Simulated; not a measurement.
**PRu2: one candidate structure**

Aim: relax PRu2 from this start, structure listed in a database for this formula (Pnma, No. 62), and see where it ends.

Method: DFT PBE, scalar-relativistic, plane waves, PAW.

## (1) The starting structure

Symmetry: Pnma, No. 62, orthorhombic system. The conventional cell has a = 5.844 Å, b = 3.866 Å, c = 6.997 Å, α = 90.00°, β = 90.00°, γ = 90.00°. P (site symmetry m) has 7 Ru at 2.26 to 2.49 Å as nearest neighbours. Ru (site symmetry m) is surrounded by 3 P at 2.29 to 2.49 Å. Around Ru (site symmetry m) lie 4 P at 2.26 to 2.43 Å.

As a file:

```cif
data_structure
_symmetry_space_group_name_H-M 'Pnma'
_symmetry_Int_Tables_number 62
_cell_length_a 5.8442
_cell_length_b 3.8657
_cell_length_c 6.9971
_cell_angle_alpha 90.000
_cell_angle_beta 90.000
_cell_angle_gamma 90.000
_cell_volume 158.08
loop_
_atom_site_label
_atom_site_type_symbol
_atom_site_symmetry_multiplicity
_atom_site_Wyckoff_symbol
_atom_site_fract_x
_atom_site_fract_y
_atom_site_fract_z
_atom_site_occupancy
P1 P 4 c 0.74988 0.25000 0.61073 1
Ru1 Ru 4 c 0.01318 0.75000 0.65009 1
Ru2 Ru 4 c 0.36145 0.25000 0.57929 1
```

## (2) Quick check of gap, pressure and forces

Contents of input.yaml:

```yaml
crystal:
  lattice:
    - [5.84423685, 0.0, 0.0]
    - [0.0, 3.86569481, 0.0]
    - [0.0, 0.0, 6.99711164]
  atoms:
    - { symbol: P, position: [0.74987527, 0.25, 0.61072608] }
    - { symbol: P, position: [0.25012473, 0.75, 0.38927392] }
    - { symbol: P, position: [0.24987527, 0.25, 0.88927392] }
    - { symbol: P, position: [0.75012473, 0.75, 0.11072608] }
    - { symbol: Ru, position: [0.01317568, 0.75, 0.65008876] }
    - { symbol: Ru, position: [0.98682432, 0.25, 0.34991124] }
    - { symbol: Ru, position: [0.51317568, 0.75, 0.84991124] }
    - { symbol: Ru, position: [0.48682432, 0.25, 0.15008876] }
    - { symbol: Ru, position: [0.36144774, 0.25, 0.57928783] }
    - { symbol: Ru, position: [0.63855226, 0.75, 0.42071217] }
    - { symbol: Ru, position: [0.86144774, 0.25, 0.92071217] }
    - { symbol: Ru, position: [0.13855226, 0.75, 0.07928783] }
basis:
  ecutwfc: 420
kpoints:
  mp_grid: { grid: [4, 6, 4] }
hamiltonian:
  xc: pbe
scf:
  occupations: { method: gaussian, width: 0.1 }
  lower_state_search: "off"
output:
  forces: true
  stress: true
  eigenvalues: true
```

Launch:

```bash
dft run input.yaml --threads 1 --pin off --max-ram 2560MiB --backend cpu --events-out ev --progress --plain --runs-dir out
```

What it wrote, cut to the lines that bear on the results:

```text
Warning: RAYON_NUM_THREADS=1 ignored (pool sized by the plan → 1); use --threads N
[...]
Pseudopotentials: kind: paw
Pseudopotential: P, paw, valence charge 5, recommended cutoff 420 eV (normal), P.paw
Pseudopotential: Ru, paw, valence charge 16, recommended cutoff 420 eV (normal), Ru.paw
Functional definition: PBE
[...]
Crystal: 12 atoms, lattice volume = 158.079 Å³
Basis set: ecut = 420 eV, 3117 PW (Γ), exchange–correlation on 80×54×96 points (8 copies of the dense FFT grid, shifted against one another)
Bands: 89, of which v1, the nominal top of the filled ones, is band 74 counted from 1 (73 counted from 0)
Symmetry: 8 space group operations
Space group: Pnma (ITA 62), of the structure as read, at distance tolerance 5.4e-5 Å
[...]
Entropy (-TS):   -0.042555 eV (-3.546 meV/atom)
Fermi energy:    20.475731 eV
[...]
--- Forces (eV/Å), atoms counted from 1 ---
  atom   1  P     -0.01285066     0.00000000     0.03319165
  atom   2  P      0.01285066     0.00000000    -0.03319165
  atom   3  P     -0.01285066     0.00000000    -0.03319165
  atom   4  P      0.01285066     0.00000000     0.03319165
  atom   5  Ru     0.00282796    -0.00000000     0.27799723
  atom   6  Ru    -0.00282796    -0.00000000    -0.27799723
  atom   7  Ru     0.00282796    -0.00000000    -0.27799723
  atom   8  Ru    -0.00282796    -0.00000000     0.27799723
[...]
--- Stress (GPa, compression-positive) ---
        4.504119       0.000000       0.000000
        0.000000       3.814777       0.000000
        0.000000       0.000000       4.436465
  P = ⅓ Tr σ = 4.2518 GPa (42.518 kbar)
--- Band table (eV; the first three rows and the last of 36) ---
[...]
```

It took 29 s on 1 thread of Arm Neoverse V2, shared host; peak memory 0.62 GiB.

The probe gives pressure 4.3 GPa, largest force 0.28 eV/Å, gap on this mesh none (metal). With stress or forces this large, a rough relaxation on a coarse mesh goes ahead of the careful one.

(Continued in part 2 of 4.)
